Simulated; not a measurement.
# C6H16Cl2N2Ti: one molecule under many settings, part 2 of 2

Gaussian basis; the settings change from run to run. Earlier steps stand in the parts before.

## 9. r2SCAN0/def2-TZVPD

Set apart from the defaults: atoms shaken by 0.08 Å, the search for lower states set to light.

in.yaml reads:

```yaml
crystal:
  periodic: [false, false, false]
  atoms:
    - {symbol: C, position_ang: [0.019494, 1.097364, -2.541348]}
    - {symbol: C, position_ang: [1.228965, 0.901476, -2.012795]}
    - {symbol: N, position_ang: [1.091326, 0.883036, -0.235460]}
    - {symbol: C, position_ang: [2.254591, 0.695477, 0.245000]}
    - {symbol: Ti, position_ang: [-0.415507, 1.142585, 0.841444]}
    - {symbol: Cl, position_ang: [-2.037492, 2.450995, -0.091230]}
    - {symbol: Cl, position_ang: [0.327576, 2.214413, 2.629157]}
    - {symbol: N, position_ang: [-1.090248, -0.342708, 1.126462]}
    - {symbol: C, position_ang: [-2.313811, -0.229933, 1.964574]}
    - {symbol: C, position_ang: [-0.919862, -1.699982, 1.069666]}
    - {symbol: C, position_ang: [0.081962, -2.133534, -0.008704]}
    - {symbol: H, position_ang: [0.253478, 0.827761, -3.667193]}
    - {symbol: H, position_ang: [-0.742607, 0.393888, -2.408590]}
    - {symbol: H, position_ang: [-0.495763, 1.957721, -2.500855]}
    - {symbol: H, position_ang: [1.846216, -0.082316, -2.191098]}
    - {symbol: H, position_ang: [2.022952, 1.607895, -2.170527]}
    - {symbol: H, position_ang: [2.629073, -0.267554, 0.063014]}
    - {symbol: H, position_ang: [2.926487, 1.563418, 0.001258]}
    - {symbol: H, position_ang: [2.137774, 0.729862, 1.446947]}
    - {symbol: H, position_ang: [-2.328862, 0.891310, 2.317185]}
    - {symbol: H, position_ang: [-3.126853, -0.509864, 1.693541]}
    - {symbol: H, position_ang: [-1.933503, -0.813887, 3.107861]}
    - {symbol: H, position_ang: [-0.674302, -2.364011, 1.803498]}
    - {symbol: H, position_ang: [-1.857007, -2.273561, 0.533002]}
    - {symbol: H, position_ang: [1.075343, -1.791573, 0.175212]}
    - {symbol: H, position_ang: [-0.006389, -1.664303, -1.014095]}
    - {symbol: H, position_ang: [0.159216, -3.242744, -0.226835]}
basis:
  gaussian: {orbitals: def2-TZVPD}
hamiltonian: {xc: {name: r2SCAN0}}
scf: {lower_state_search: light}
output: {forces: true}
```

Command:

```
dft run in.yaml --threads 11 --pin off --events-out ev --progress --plain --max-ram 110592MiB --backend cuda --devices 0, --max-vram 75GiB
```

Standard output, cut to the lines that bear on the results:

```text
Functional definition: r2SCAN0
  name "r2SCAN0"
  cite "Bursch, Neugebauer, Ehlert & Grimme, J. Chem. Phys. 156, 134105 (2022) doi:10.1063/5.0086040"
  cite "Furness, Kaplan, Ning, Perdew & Sun, J. Phys. Chem. Lett. 11, 8208 (2020) doi:10.1021/acs.jpclett.0c02405"
  cite "Furness, Kaplan, Ning, Perdew & Sun, J. Phys. Chem. Lett. 11, 9248 (2020) doi:10.1021/acs.jpclett.0c03077"
  parent r2scan
[...]
3324 factors; their error is unknown
[...]
mean field -57616.73789994 eV, -2117.3760637950 hartree, gradient 6.9e-5 eV, S^2 0.000000; 0 other end points of the search recorded, 0 dependent functions left out
[...]
reference -57616.73792555 eV, -2117.3760647363 hartree; 61, 61 occupied and 519, 519 virtual orbitals, 3324 factors
Total energy: -57616.73792555 eV, -2117.3760647363 hartree
Atom 0 at     0.019494     1.097364    -2.541348 Å, force    -2.750946    -2.597298    -6.890893 eV/Å
[...]
Atom 17 at     2.926487     1.563418     0.001258 Å, force     0.326030    -1.049053     0.194797 eV/Å
Atom 18 at     2.137774     0.729862     1.446947 Å, force     0.855875    -0.126601    -2.245515 eV/Å
Atom 19 at    -2.328862     0.891310     2.317185 Å, force    -0.647796    -2.039451    -0.533917 eV/Å
Atom 20 at    -3.126853    -0.509864     1.693541 Å, force    -9.549797    -3.725341    -4.084773 eV/Å
Atom 21 at    -1.933503    -0.813887     3.107861 Å, force    -1.695097     1.656190    -3.473918 eV/Å
Atom 22 at    -0.674302    -2.364011     1.803498 Å, force     0.331334    -0.482452     3.440554 eV/Å
Atom 23 at    -1.857007    -2.273561     0.533002 Å, force     1.245616     1.679586     1.780106 eV/Å
Atom 24 at     1.075343    -1.791573     0.175212 Å, force     0.935456    -0.033271     0.859627 eV/Å
Atom 25 at    -0.006389    -1.664303    -1.014095 Å, force    -0.930278    -0.229061     0.655552 eV/Å
Atom 26 at     0.159216    -3.242744    -0.226835 Å, force    -0.423681     1.254444     0.743196 eV/Å
Dipole moment:     0.181649    -0.938671    -0.500311 e Å
```

Run time: 3.7 s. Hardware: 1 × H100 with 11 threads of AMD EPYC 7R13, shared host.

Largest force 16.627 eV/Å, dipole 5.18 D.

## 10. r2SCANh/6-31G

This run has a point charge of 0.50 e beside it, the search for lower states set to full.

in.yaml reads:

```yaml
crystal:
  periodic: [false, false, false]
  atoms:
    - {symbol: C, position_ang: [-0.045281, 1.052538, -2.640095]}
    - {symbol: C, position_ang: [1.220692, 0.879133, -1.832486]}
    - {symbol: N, position_ang: [1.045454, 0.931544, -0.396358]}
    - {symbol: C, position_ang: [2.300290, 0.705524, 0.299584]}
    - {symbol: Ti, position_ang: [-0.395407, 1.227734, 0.739838]}
    - {symbol: Cl, position_ang: [-2.043768, 2.404776, -0.196521]}
    - {symbol: Cl, position_ang: [0.258973, 2.271525, 2.617201]}
    - {symbol: N, position_ang: [-1.107888, -0.422856, 1.207412]}
    - {symbol: C, position_ang: [-2.198496, -0.203464, 2.141222]}
    - {symbol: C, position_ang: [-0.937863, -1.824551, 0.908815]}
    - {symbol: C, position_ang: [0.158018, -2.137611, -0.081689]}
    - {symbol: H, position_ang: [0.181542, 0.923095, -3.700179]}
    - {symbol: H, position_ang: [-0.802056, 0.313417, -2.364867]}
    - {symbol: H, position_ang: [-0.480728, 2.041611, -2.500896]}
    - {symbol: H, position_ang: [1.682651, -0.089496, -2.077707]}
    - {symbol: H, position_ang: [1.953284, 1.645192, -2.126320]}
    - {symbol: H, position_ang: [2.754010, -0.239907, -0.023816]}
    - {symbol: H, position_ang: [3.012407, 1.514658, 0.095992]}
    - {symbol: H, position_ang: [2.155659, 0.658371, 1.381149]}
    - {symbol: H, position_ang: [-2.329141, 0.860494, 2.364262]}
    - {symbol: H, position_ang: [-3.146783, -0.568513, 1.727686]}
    - {symbol: H, position_ang: [-2.005427, -0.711500, 3.094156]}
    - {symbol: H, position_ang: [-0.746529, -2.362311, 1.849909]}
    - {symbol: H, position_ang: [-1.894532, -2.216023, 0.530549]}
    - {symbol: H, position_ang: [1.132864, -1.819615, 0.289529]}
    - {symbol: H, position_ang: [-0.020565, -1.648517, -1.040395]}
    - {symbol: H, position_ang: [0.196818, -3.215547, -0.252274]}
basis:
  gaussian: {orbitals: 6-31G, point_charges: [{charge: 0.50, position_ang: [6.055, 0.351, 0.092]}]}
hamiltonian: {xc: {name: r2SCANh}}
scf: {lower_state_search: full}
```

Command:

```
dft run in.yaml --threads 11 --pin off --events-out ev --progress --plain --max-ram 110592MiB --backend cpu
```

Standard output, cut to the lines that bear on the results:

```text
Functional definition: r2SCANh
  name "r2SCANh"
  cite "Bursch, Neugebauer, Ehlert & Grimme, J. Chem. Phys. 156, 134105 (2022) doi:10.1063/5.0086040"
  cite "Furness, Kaplan, Ning, Perdew & Sun, J. Phys. Chem. Lett. 11, 8208 (2020) doi:10.1021/acs.jpclett.0c02405"
  cite "Furness, Kaplan, Ning, Perdew & Sun, J. Phys. Chem. Lett. 11, 9248 (2020) doi:10.1021/acs.jpclett.0c03077"
  parent r2scan
[...]
2222 factors; integrals over basis functions are off by at most 1.7e-4 eV
[...]
mean field -57614.87768736 eV, -2117.3077022438 hartree, gradient 3.4e-5 eV, S^2 0.000000; 4 other end points of the search recorded, 0 dependent functions left out
reference -57614.87770877 eV, -2117.3077030307 hartree; 61, 61 occupied and 98, 98 virtual orbitals, 2222 factors
Total energy: -57614.87770877 eV, -2117.3077030307 hartree
```

Wall time 12 s (11 threads of AMD EPYC 7R13, shared host).

## 11. All runs side by side

```
              level  charge  multiplicity               geometry  functions  energy (eV)   time
         PBE/STO-3G       0             3                relaxed         92   -56971.195  8.5 s
   SVWN5/cc-pVTZ-DK       0             1                relaxed        600   -57612.217  3.8 s
        B97/cc-pVDZ       0             1                relaxed        271   -57793.245  3.7 s
       wB97X/6-31G*       0             1                relaxed        226   -57623.895   16 s
  SPW92/def2-mTZVPP       0             1  relaxed, point charge        329   -57411.769  2.7 s
LC-wPBE/aug-pcseg-2       0             1  relaxed, point charge        917   -57621.114   26 s
  B2GP-PLYP/cc-pVTZ       1             2                relaxed        600   -57599.532   33 s
 r2SCAN0/def2-TZVPD       0             1                 shaken        580   -57616.738  3.7 s
      r2SCANh/6-31G       0             1  relaxed, point charge        159   -57614.878   12 s
```

## 12. Outcome

What follows sums up all 2 parts.

| quantity | value |
| --- | --- |
| runs | 9 |
| quickest | SPW92/def2-mTZVPP, 2.7 s |
| slowest | B2GP-PLYP/cc-pVTZ, 33 s |
| spread of total energies, same state and geometry | 181.0 eV |
| dipole, same state and geometry | 4.49 to 5.22 D |

**Reading.** Run time spans a factor of 12, from SPW92/def2-mTZVPP to B2GP-PLYP/cc-pVTZ. The jobs differ in tasks and options as well as level. The totals spread over 181 eV; they can't be compared across methods or bases. Some of these runs are scalar-relativistic and others not, which shifts the totals of all-electron atoms past neon by eV; core potentials, where a basis has them, take the core out of the total altogether. At the PBE0-D4/def2-TZVP geometry and in the same state, runs without warnings or point charges leave forces up to 0.74 eV/Å (wB97X/6-31G*), against 16.6 eV/Å where the atoms were moved. At that geometry and state the dipole changes by 16 % between the lowest and highest value.
